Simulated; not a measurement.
# Ge₂NH (singlet): correlated methods under varied settings at a displaced geometry (v1)

What do other methods and options give for Ge₂NH (singlet) at this geometry, and how long do they take?

Computed with an electronic-structure code, Gaussian basis. Level: the settings change from run to run.

34 further runs of the same task are left out: 25 that didn't finish, 9 set aside as unsound or not needed.

## (1) What is computed

The geometry is a PBE0/def2-TZVP stationary point (not a proven minimum) with its atoms shifted at random (size 0.040 Å). No spin-orbit coupling is included. The filled d shell of Ge may be among the frozen orbitals whatever the setting's name suggests; the logs give the count.

4 atoms, charge 0, spin multiplicity 1.

Atoms are counted from 1 here; the program's logs count them from 0.

Bond lengths: Ge1–N2 1.685 Å, N2–Ge3 1.858 Å, Ge3–H4 1.545 Å. Angles: Ge1–N2–Ge3 172.0°, N2–Ge3–H4 96.6°.

Geometry (Å):

```csv
atom,x (Å),y (Å),z (Å)
Ge1,0.0024,-0.4019,2.2586
N2,0.0012,-0.2863,0.5774
Ge3,0.0495,-0.4135,-1.2761
H4,-0.0531,1.1017,-1.5599
```

## (2) BCCD/6-31G

Contents of in.yaml:

```yaml
crystal:
  periodic: [false, false, false]
  atoms:
    - {symbol: Ge, position_ang: [0.002374, -0.401937, 2.258630]}
    - {symbol: N, position_ang: [0.001247, -0.286259, 0.577356]}
    - {symbol: Ge, position_ang: [0.049496, -0.413516, -1.276056]}
    - {symbol: H, position_ang: [-0.053117, 1.101712, -1.559929]}
basis:
  gaussian: {orbitals: 6-31G}
magnetization: {spin_polarized: false}
hamiltonian: {xc: {name: B3LYP}}
correlation: {method: bccd, electrons: outside_noble_gas, diis_vectors: 4}
```

Started as:

```sh
$ dft run in.yaml --threads 1 --pin off --events-out ev --progress --plain --max-ram 2393MiB
```

The program printed, cut to the lines that bear on the results:

```text
Functional definition: B3LYP
  name "B3LYP"
  cite "Stephens, Devlin, Chabalowski & Frisch, J. Phys. Chem. 98, 11623 (1994) doi:10.1021/j100096a001"
  cite "Becke, Phys. Rev. A 38, 3098 (1988) doi:10.1103/PhysRevA.38.3098"
  cite "Lee, Yang & Parr, Phys. Rev. B 37, 785 (1988) doi:10.1103/PhysRevB.37.785"
  cite "Vosko, Wilk & Nusair, Can. J. Phys. 58, 1200 (1980) doi:10.1139/p80-159"
[...]
667 factors; integrals over basis functions are off by at most 4.6e-4 eV
[...]
mean field -114524.99830091 eV, -4208.7160597264 hartree, gradient 5.8e-6 eV, S^2 0.000000; 0 other end points of the search recorded, 0 dependent functions left out
29 core orbitals not correlated: weight in the atoms' cores, before any rotation towards them, 0.994 or more for the frozen orbitals, at most 0.008 for the correlated occupied ones
reference -114424.13913868 eV, -4205.0095538792 hartree; 7, 7 occupied and 33, 33 virtual orbitals, 667 factors
second order -6.88748848 eV of doubles, -0.48242531 eV of singles
cycle   1  -6.21965509 eV  change     1.1e0 eV  update   1.8e-1
[...]
cycle  13  -6.92029833 eV  change    2.9e-6 eV  update   6.3e-6
Total energy: -114431.05943701 eV, -4205.2638701522 hartree
```

It took 11 s on 1 thread of Intel Xeon at 2.50GHz, shared host.

From the report: correlation -6.9203 eV; largest double amplitude 0.07.

## (3) CCSD/cc-pVDZ

Edit in.yaml of step 2 so:

```diff
@@ -8,5 +8,6 @@
 basis:
-  gaussian: {orbitals: 6-31G}
+  gaussian: {orbitals: cc-pVDZ}
 magnetization: {spin_polarized: false}
-hamiltonian: {xc: {name: B3LYP}}
-correlation: {method: bccd, electrons: outside_noble_gas, diis_vectors: 4}
+hamiltonian: {xc: {name: r2SCAN}}
+correlation: {method: ccsd, electrons: outside_noble_gas, diis_vectors: 12}
+accuracy: high
```

Same command.

The program printed, cut to the lines that bear on the results:

```text
Functional definition: r2SCAN
  name "r2SCAN"
  cite "Furness, Kaplan, Ning, Perdew & Sun, J. Phys. Chem. Lett. 11, 8208 (2020) doi:10.1021/acs.jpclett.0c02405"
  cite "Furness, Kaplan, Ning, Perdew & Sun, J. Phys. Chem. Lett. 11, 9248 (2020) doi:10.1021/acs.jpclett.0c03077"
  parent r2scan
[...]
1505 factors; integrals over basis functions are off by at most 4.4e-9 eV
[...]
mean field -114538.57535717 eV, -4209.2150073412 hartree, gradient 2.7e-8 eV, S^2 0.000000; 0 other end points of the search recorded, 0 dependent functions left out
29 core orbitals not correlated: weight in the atoms' cores, before any rotation towards them, 0.996 or more for the frozen orbitals, at most 0.004 for the correlated occupied ones
reference -114440.93825988 eV, -4205.6269101965 hartree; 7, 7 occupied and 37, 37 virtual orbitals, 1505 factors
second order -9.76082294 eV of doubles, -0.47885326 eV of singles
cycle   1  -9.23149011 eV  change    9.9e-1 eV  update   1.8e-1
[...]
cycle  25  -10.02662786 eV  change   2.5e-10 eV  update   1.1e-9
WARN: the results are in doubt because among natural orbitals full CI differs from the method by -0.093 eV
Total energy: -114450.96488774 eV, -4205.9953819741 hartree
In doubt: among natural orbitals full CI differs from the method by -0.093 eV
```

It took 35 s on 1 thread of Intel Xeon at 2.50GHz, shared host; peak memory 0.25 GiB.

From the report: correlation -10.0266 eV; T1 0.024; largest double amplitude 0.07. The orbitals are Kohn-Sham ones, so correlation energy and T1 don't compare with those on Hartree-Fock orbitals. Mind the lines of doubt at the end of the log.

## (4) CCSD on RHF/6-31G*

Edit in.yaml of step 3 so:

```diff
@@ -8,6 +8,5 @@
 basis:
-  gaussian: {orbitals: cc-pVDZ}
+  gaussian: {orbitals: "6-31G*"}
 magnetization: {spin_polarized: false}
-hamiltonian: {xc: {name: r2SCAN}}
-correlation: {method: ccsd, electrons: outside_noble_gas, diis_vectors: 12}
-accuracy: high
+correlation: {method: ccsd, electrons: outside_noble_gas}
+output: {forces: true}
```

The command is unchanged.

The program printed, cut to the lines that bear on the results:

```text
Functional definition: HF
  name "HF"
  cite "Fock, Z. Phys. 61, 126 (1930) doi:10.1007/BF01340294"
  parent pbe
[...]
787 factors; integrals over basis functions are off by at most 8.8e-4 eV
[...]
mean field -114427.94909124 eV, -4205.1495670536 hartree, gradient 8.4e-6 eV, S^2 0.000000; 2 other end points of the search recorded, 0 dependent functions left out; unrestricted orbitals would lower it
29 core orbitals not correlated: weight in the atoms' cores, before any rotation towards them, 0.996 or more for the frozen orbitals, at most 0.004 for the correlated occupied ones
reference -114427.94909124 eV, -4205.1495670536 hartree; 7, 7 occupied and 51, 51 virtual orbitals, 787 factors
second order -8.83406683 eV of doubles, -0.00000000 eV of singles
cycle   1  -8.61684787 eV  change    2.2e-1 eV  update   1.5e-1
[...]
cycle  14  -9.26627518 eV  change   -2.4e-6 eV  update   1.1e-6
WARN: the results are in doubt because among natural orbitals full CI differs from the method by -0.097 eV
[...]
Total energy: -114437.21536642 eV, -4205.4900963856 hartree
Atom 0 at     0.002374    -0.401937     2.258630 Å, force    -0.003812    -0.006736     0.016073 eV/Å
Atom 1 at     0.001247    -0.286259     0.577356 Å, force     0.006416     0.069646    -0.176778 eV/Å
Atom 2 at     0.049496    -0.413516    -1.276056 Å, force     0.076263    -1.190310     0.287719 eV/Å
Atom 3 at    -0.053117     1.101712    -1.559929 Å, force    -0.078866     1.127401    -0.127014 eV/Å
Dipole moment:    -0.001937     0.049158     0.207446 e Å
In doubt: among natural orbitals full CI differs from the method by -0.097 eV
```

Run time: 22 s. Hardware: 1 thread of Intel Xeon at 2.50GHz, shared host.

From the report: correlation -9.2663 eV; T1 0.027; largest double amplitude 0.07. The program marks this result as in doubt; its last lines say why.

## (5) BCCD(T) on UHF/STO-3G

Edit in.yaml of step 4 so:

```diff
@@ -8,5 +8,5 @@
 basis:
-  gaussian: {orbitals: "6-31G*"}
-magnetization: {spin_polarized: false}
-correlation: {method: ccsd, electrons: outside_noble_gas}
-output: {forces: true}
+  gaussian: {orbitals: STO-3G}
+magnetization: {spin_polarized: true, initial_magnetization: 0}
+correlation: {method: bccd_t, electrons: valence}
+accuracy: high
```

Same command.

The program printed, cut to the lines that bear on the results:

```text
Functional definition: HF
  name "HF"
  cite "Fock, Z. Phys. 61, 126 (1930) doi:10.1007/BF01340294"
  parent pbe
[...]
582 factors; integrals over basis functions are off by at most 3.4e-9 eV
[...]
mean field -113138.86522731 eV, -4157.7766088265 hartree, gradient 1.6e-8 eV, S^2 0.594639; 13 other end points of the search recorded, 0 dependent functions left out
determinant -113138.86522731 eV, -4157.7766088265 hartree, with singles and doubles -113143.57287467 eV, -4157.9496116761 hartree
determinant -113137.10555164 eV, -4157.7119419383 hartree, with singles and doubles -113141.50673874 eV, -4157.8736825810 hartree
determinant -113136.29542109 eV, -4157.6821701898 hartree, with singles and doubles -113141.56511717 eV, -4157.8758279487 hartree
determinant -113135.58874696 eV, -4157.6562003943 hartree, with singles and doubles -113139.05133273 eV, -4157.7834480744 hartree
19 core orbitals not correlated: weight in the atoms' cores, before any rotation towards them, 1.000 or more for the frozen orbitals, at most 0.000 for the correlated occupied ones
reference -113138.86522731 eV, -4157.7766088265 hartree; 17, 17 occupied and 6, 6 virtual orbitals, 582 factors
second order -3.36350170 eV of doubles, -0.00000000 eV of singles
cycle   1  -4.46111982 eV  change    2.5e-1 eV  update   1.1e-1
[...]
cycle  36  -4.65069492 eV  change   -3.3e-9 eV  update   2.5e-9
perturbative correction -0.39206612 eV, -0.0144081642 hartree
Total energy: -113143.90798836 eV, -4157.9619268768 hartree
```

Run time: 53 s. Hardware: 1 thread of Intel Xeon at 2.50GHz, shared host.

From the report: ⟨S²⟩ of the determinant 0.595 (pure singlet: 0.00); correlation -5.0428 eV; largest double amplitude 0.11. The determinant is far from a pure spin state, so its energy mixes those of several spin states (harmless only where they are near-degenerate, as at dissociation).

## (6) The runs in one table

 † marks a result that the program doubts.

```csv
level,correlated,functions,energy (eV),time
BCCD/6-31G (on B3LYP orbitals),outside noble gas,69,-114431.0594,11 s
CCSD/cc-pVDZ (on r2SCAN orbitals) †,outside noble gas,73,-114450.9649,35 s
CCSD on RHF/6-31G* †,outside noble gas,87,-114437.2154,22 s
BCCD(T) on UHF/STO-3G,valence,42,-113143.9080,53 s
```

## (7) What came out

| quantity | value |
| --- | --- |
| runs | 4 |
| quickest | BCCD/6-31G (on B3LYP orbitals), 11 s |
| slowest | BCCD(T) on UHF/STO-3G, 53 s |

In words: Total energies in different bases, with other cores or another treatment of relativity can't be set against each other. BCCD(T) on UHF/STO-3G took 5 times as long as BCCD/6-31G (on B3LYP orbitals); the jobs differ in more than the method.
